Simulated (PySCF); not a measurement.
**GaBr (GaBr): electronic excitations at several levels of theory**

How much do the electronic excitations of GaBr (GaBr) (`[Ga][Br]`) depend on the level of theory, and what does each level cost?

Computed with PySCF 2.14.0, with density-fitted response routines of our own, on a single molecule in the gas phase. Atoms count from 0, in the outputs and in this text.

**Measured values to compare with.**

From Liu, Meijer, Perez-Rios, Phys. Chem. Chem. Phys. 22 (2020) 24191, for the gas: dipole moment 2.45 D.

The results are compared with them further down.

### Step 1. The starting structure

2 atoms, charge 0, multiplicity 1; geometry from: GFN2-xTB.

Bonds of the start (Å): Ga0–Br1 2.40.

### Step 2. Optimising the geometry at PBE0-D3(BJ)/def2-SVP

Job settings and geometry (Å):

```
{"job": {"xc": "PBE0", "basis": "def2-SVP", "d3": "d3bj", "grid": 1, "kind": "geom"}, "charge": 0, "multiplicity": 1}
Ga     1.203440    -0.006780    -0.004490
Br    -1.197930     0.009310    -0.023800
```

Standard output:

```text
step   0  E = -4497.96724893  max force = 0.005163
step   1  E = -4497.96739389  max force = 0.000834
step   2  E = -4497.96739898  max force = 0.000053
optimisation converged
```

Run time: 4.4 s. Hardware: 1 thread, shared host.

Step by step:

```tsv
step	energy from step 0 (eV)	largest force component (eV/Å)
0	0.0000	0.2655
1	-0.0039	0.0429
2	-0.0041	0.0027
```

The bond:

```tsv
bond	before (Å)	after (Å)	change (Å)
Ga0–Br1	2.402	2.373	-0.028
```

The next job starts from the end point, and lists it.

```tsv
at the end point	value
point group (found at 0.08 Å tolerance)	C∞v
rotational constants (GHz, main isotopes)	2.439, 2.439
dipole moment (D)	2.23
```

### Step 3. TDDFT and polarisability: PBE0/aug-cc-pVDZ

Job settings and geometry (Å):

```
{"job": {"kind": "uv", "xc": "PBE0", "basis": "aug-cc-pVDZ"}, "charge": 0, "multiplicity": 1}
Ga     1.189246    -0.008076    -0.002944
Br    -1.183736     0.010606    -0.025346
```

Method: TDDFT PBE0/aug-cc-pVDZ, vertical, gas phase, core orbitals frozen in the response.

Standard output:

```text
coarse grid: 14752 points
cycle   1  E = -4498.4400333284  dE = -1.513e+00  |g| = 2.565e-01  |ddm| = 2.062e+00
cycle   2  E = -4498.4017890060  dE =  3.824e-02  |g| = 4.208e-01  |ddm| = 2.109e+00
cycle   3  E = -4498.4693778116  dE = -6.759e-02  |g| = 1.838e-02  |ddm| = 1.151e+00
cycle   4  E = -4498.4694432700  dE = -6.546e-05  |g| = 5.090e-03  |ddm| = 5.297e-02
cycle   5  E = -4498.4694508916  dE = -7.622e-06  |g| = 5.286e-04  |ddm| = 1.608e-02
final grid: 26368 points
cycle   6  E = -4498.4694685765  dE =  3.380e-09  |g| = 5.761e-04  |ddm| = 3.124e-03
cycle   7  E = -4498.4694684922  dE =  8.423e-08  |g| = 7.614e-04  |ddm| = 3.436e-03
cycle   8  E = -4498.4694687028  dE = -2.105e-07  |g| = 2.348e-05  |ddm| = 2.055e-03
cycle   9  E = -4498.4694687029  dE = -1.546e-10  |g| = 3.896e-06  |ddm| = 5.340e-05
converged SCF energy = -4498.4694687029

Static polarisability (au): isotropic 57.107, principal 46.344 46.344 78.631

Singlet excitations
state   eV       nm        f      main configurations
  1   4.5480    272.6   0.07302   H->L+1 0.96
  2   4.5480    272.6   0.07302   H->L 0.96
  3   5.0761    244.3   0.00000   H-1->L+1 0.37, H-2->L 0.37, H-1->L 0.13
  4   5.1330    241.5   0.00000   H-2->L+1 0.49, H-1->L 0.49
  5   5.1330    241.5   0.00000   H-2->L 0.49, H-1->L+1 0.49
  6   5.6676    218.8   0.00312   H-1->L 0.30, H-2->L+1 0.30, H->L+2 0.16
  7   6.6482    186.5   0.67950   H->L+2 0.71, H->L+3 0.13
  8   6.8206    181.8   0.05025   H->L+3 0.86, H->L+2 0.10
  9   7.0172    176.7   0.03670   H-2->L+2 0.86
 10   7.0172    176.7   0.03670   H-1->L+2 0.86

Triplet excitations (Tamm-Dancoff, eV): 3.2875 3.2875 4.7468 4.8915
```

It took 2.4 s on 1 thread, shared host.

The orbitals next to the gap, with their largest atomic shares:

```tsv
orbital	eV	atoms
HOMO−3	-11.34	Br1 55 %, Ga0 45 %
HOMO−2	-8.27	Br1 91 %, Ga0 9 %
HOMO−1	-8.27	Br1 91 %, Ga0 9 %
HOMO	-7.38	Ga0 60 %, Br1 40 %
LUMO	-1.85	Ga0 90 %, Br1 10 %
LUMO+1	-1.85	Ga0 90 %, Br1 10 %
LUMO+2	-0.14	Ga0 86 %, Br1 14 %
```

With each of the 10 states as a Gaussian band of 0.4 eV half-width at 1/e, the curve within the window shown has maxima at 272 nm (ε 5,900), 185 nm (ε 31,000) L/(mol cm). Beyond the last state computed it falls off for lack of states. The curve at chosen wavelengths:

(nm, ε (L/mol/cm)): (169, 3807), (175, 13514), (181, 26649), (186, 30489), (192, 22343), (198, 10456), (204, 3386), (209, 1097), (215, 311), (221, 157), (227, 134), (232, 188), (238, 448), (244, 1076), (250, 2152), (255, 3299), (261, 4671), (267, 5634), (273, 5906), (278, 5587), (284, 4728), (290, 3633), (296, 2565), (301, 1813), (307, 1125), (313, 659)

Ground-state properties from the same run:

```tsv
property	computed	measured
dipole moment (D)	2.52	2.45
polarisability (Å³)	8.46	–
HOMO–LUMO gap (eV)	5.53	–
−ε(HOMO) (eV)	7.38	–
```

Measured: gas; Liu, Meijer, Perez-Rios, Phys. Chem. Chem. Phys. 22 (2020) 24191.

### Step 4. TDDFT and polarisability: PBE0/aug-cc-pVTZ

Job settings and geometry (Å):

```
{"job": {"kind": "uv", "xc": "PBE0", "basis": "aug-cc-pVTZ"}, "charge": 0, "multiplicity": 1}
Ga     1.189246    -0.008076    -0.002944
Br    -1.183736     0.010606    -0.025346
```

Method: TDDFT PBE0/aug-cc-pVTZ, vertical, gas phase, core orbitals frozen in the response.

Standard output:

```text
coarse grid: 14752 points
cycle   1  E = -4498.5709187417  dE = -1.517e+00  |g| = 3.978e-01  |ddm| = 4.170e+00
cycle   2  E = -4498.5341209845  dE =  3.680e-02  |g| = 5.227e-01  |ddm| = 4.129e+00
cycle   3  E = -4498.6067579248  dE = -7.264e-02  |g| = 9.382e-02  |ddm| = 2.733e+00
cycle   4  E = -4498.6081157835  dE = -1.358e-03  |g| = 1.235e-02  |ddm| = 1.782e-01
cycle   5  E = -4498.6081544512  dE = -3.867e-05  |g| = 3.390e-03  |ddm| = 4.372e-02
cycle   6  E = -4498.6081581912  dE = -3.740e-06  |g| = 2.435e-04  |ddm| = 1.167e-02
final grid: 26368 points
cycle   7  E = -4498.6081358918  dE = -1.908e-08  |g| = 1.675e-04  |ddm| = 2.267e-03
cycle   8  E = -4498.6081358929  dE = -1.071e-09  |g| = 1.800e-04  |ddm| = 1.340e-03
cycle   9  E = -4498.6081359019  dE = -8.946e-09  |g| = 2.753e-05  |ddm| = 5.110e-04
cycle  10  E = -4498.6081359020  dE = -1.201e-10  |g| = 5.006e-06  |ddm| = 8.087e-05
converged SCF energy = -4498.6081359020

Static polarisability (au): isotropic 58.292, principal 47.908 47.908 79.058

Singlet excitations
state   eV       nm        f      main configurations
  1   4.4972    275.7   0.07172   H->L 0.98
  2   4.4972    275.7   0.07172   H->L+1 0.98
  3   5.0858    243.8   0.00000   H-1->L 0.36, H-2->L+1 0.36, H-1->L+1 0.13
  4   5.1347    241.5   0.00000   H-2->L 0.33, H-1->L+1 0.33, H-2->L+1 0.17
  5   5.1347    241.5   0.00000   H-2->L+1 0.33, H-1->L 0.33, H-1->L+1 0.17
  6   5.6571    219.2   0.00252   H-2->L 0.29, H-1->L+1 0.29, H->L+2 0.17
  7   6.5442    189.5   0.19640   H->L+3 0.72, H->L+2 0.24
  8   6.6930    185.2   0.56306   H->L+2 0.56, H->L+3 0.27
  9   7.0291    176.4   0.04055   H-1->L+2 0.86, H-1->L+3 0.10
 10   7.0291    176.4   0.04055   H-2->L+2 0.86, H-2->L+3 0.10

Triplet excitations (Tamm-Dancoff, eV): 3.2612 3.2612 4.7552 4.8959
```

Wall time 5 s (1 thread, shared host).

In short: HOMO -7.34 eV, LUMO -1.84 eV; lowest singlet 4.50 eV.

### Step 5. Excited states and response: PBE0/def2-TZVPD

Job settings and geometry (Å):

```
{"job": {"kind": "uv", "xc": "PBE0", "basis": "def2-TZVPD"}, "charge": 0, "multiplicity": 1}
Ga     1.189246    -0.008076    -0.002944
Br    -1.183736     0.010606    -0.025346
```

With the program's defaults for keys left out, this is: TDDFT PBE0/def2-TZVPD, vertical, gas phase, core orbitals frozen in the response.

Standard output:

```text
coarse grid: 14752 points
cycle   1  E = -4498.4717335446  dE = -1.530e+00  |g| = 6.819e-01  |ddm| = 1.250e+00
cycle   2  E = -4498.4108779841  dE =  6.086e-02  |g| = 9.290e-01  |ddm| = 1.084e+00
cycle   3  E = -4498.5243533974  dE = -1.135e-01  |g| = 1.174e-01  |ddm| = 6.713e-01
cycle   4  E = -4498.5259674064  dE = -1.614e-03  |g| = 1.691e-02  |ddm| = 8.652e-02
cycle   5  E = -4498.5260295939  dE = -6.219e-05  |g| = 6.404e-03  |ddm| = 2.397e-02
cycle   6  E = -4498.5260436127  dE = -1.402e-05  |g| = 2.646e-04  |ddm| = 8.212e-03
cycle   7  E = -4498.5260436569  dE = -4.422e-08  |g| = 9.113e-05  |ddm| = 7.387e-04
final grid: 26368 points
cycle   8  E = -4498.5260463872  dE = -1.166e-09  |g| = 1.464e-04  |ddm| = 3.677e-04
cycle   9  E = -4498.5260463820  dE =  5.262e-09  |g| = 2.320e-04  |ddm| = 3.429e-04
cycle  10  E = -4498.5260463929  dE = -1.093e-08  |g| = 1.280e-05  |ddm| = 1.824e-04
cycle  11  E = -4498.5260463930  dE = -8.004e-11  |g| = 3.453e-06  |ddm| = 1.902e-05
converged SCF energy = -4498.5260463930

Static polarisability (au): isotropic 58.555, principal 48.260 48.260 79.147

Singlet excitations
state   eV       nm        f      main configurations
  1   4.5149    274.6   0.07203   H->L 0.93
  2   4.5149    274.6   0.07203   H->L+1 0.93
  3   5.0985    243.2   0.00000   H-1->L+1 0.48, H-2->L 0.48
  4   5.1487    240.8   0.00000   H-2->L 0.50, H-1->L+1 0.50
  5   5.1487    240.8   0.00000   H-1->L 0.50, H-2->L+1 0.50
  6   5.6828    218.2   0.00411   H-2->L+1 0.40, H-1->L 0.40, H->L+2 0.16
  7   6.8237    181.7   0.31544   H->L+3 0.78, H->L+2 0.16
  8   6.9601    178.1   0.76099   H->L+2 0.63, H->L+3 0.20
  9   7.1307    173.9   0.03242   H-1->L+2 0.96
 10   7.1307    173.9   0.03242   H-2->L+2 0.96

Triplet excitations (Tamm-Dancoff, eV): 3.2756 3.2756 4.7700 4.9101
```

Run time: 4.5 s. Hardware: 1 thread, shared host.

In short: HOMO -7.34 eV, LUMO -1.81 eV; lowest singlet 4.51 eV.

### Step 6. Comparing the runs: electronic excitations

Excitations and ground-state properties, with basis size and wall time:

```tsv
run	lowest singlet (eV)	brightest (eV)	f	gap (eV)	α (Å³)	μ (D)	functions	time
PBE0/aug-cc-pVDZ	4.55	6.65	0.679	5.53	8.46	2.52	72	2.4 s
PBE0/aug-cc-pVTZ	4.50	6.69	0.563	5.50	8.64	2.48	118	5 s
PBE0/def2-TZVPD	4.51	6.96	0.761	5.52	8.68	2.50	111	4.5 s
```

Measured dipole: 2.45 D (gas; Liu, Meijer, Perez-Rios, Phys. Chem. Chem. Phys. 22 (2020) 24191).

### Step 7. Outcome

| quantity | value |
| --- | --- |
| point group | C∞v |
| rotational constants (main isotopes) | 2.44, 2.44 GHz |
| lowest singlet (PBE0/aug-cc-pVDZ) | 4.55 eV (273 nm), f = 0.073 |
| brightest single state of those computed | state 7, 6.65 eV, f = 0.679 |
| lowest triplet | 3.29 eV |
| range of the lowest singlet | 4.50 to 4.55 eV |

**Reading.** Single values in the summary come from the first run of each kind that ended normally (PBE0/aug-cc-pVDZ), which need not be the best level. The optimisation took 2 steps and gained 0.004 eV; among the close pairs (by a distance rule), Ga0–Br1 changed most, from 2.402 to 2.373 Å. The lowest singlet, at 4.55 eV, is HOMO→LUMO+1 0.96 and is bright; of the 10 states computed, the strongest absorption comes from state 7 at 6.65 eV. The lowest triplet lies 1.26 eV below the lowest singlet (triplets in Tamm-Dancoff, singlets in full TDDFT). The dipole moment, 2.52 D, compares with 2.45 D measured. The lowest singlet runs from 4.50 eV (PBE0/aug-cc-pVTZ) to 4.55 eV (PBE0/aug-cc-pVDZ), while the orbital gap spans 5.50 to 5.53 eV. The lowest state need not be the same one in every run. For the measured dipole, PBE0/aug-cc-pVTZ misses least (0.03 D, 5 s) and PBE0/aug-cc-pVDZ most (0.07 D, 2.4 s). One molecule ranks no method: errors cancel, and vibration and temperature are missing from all runs.
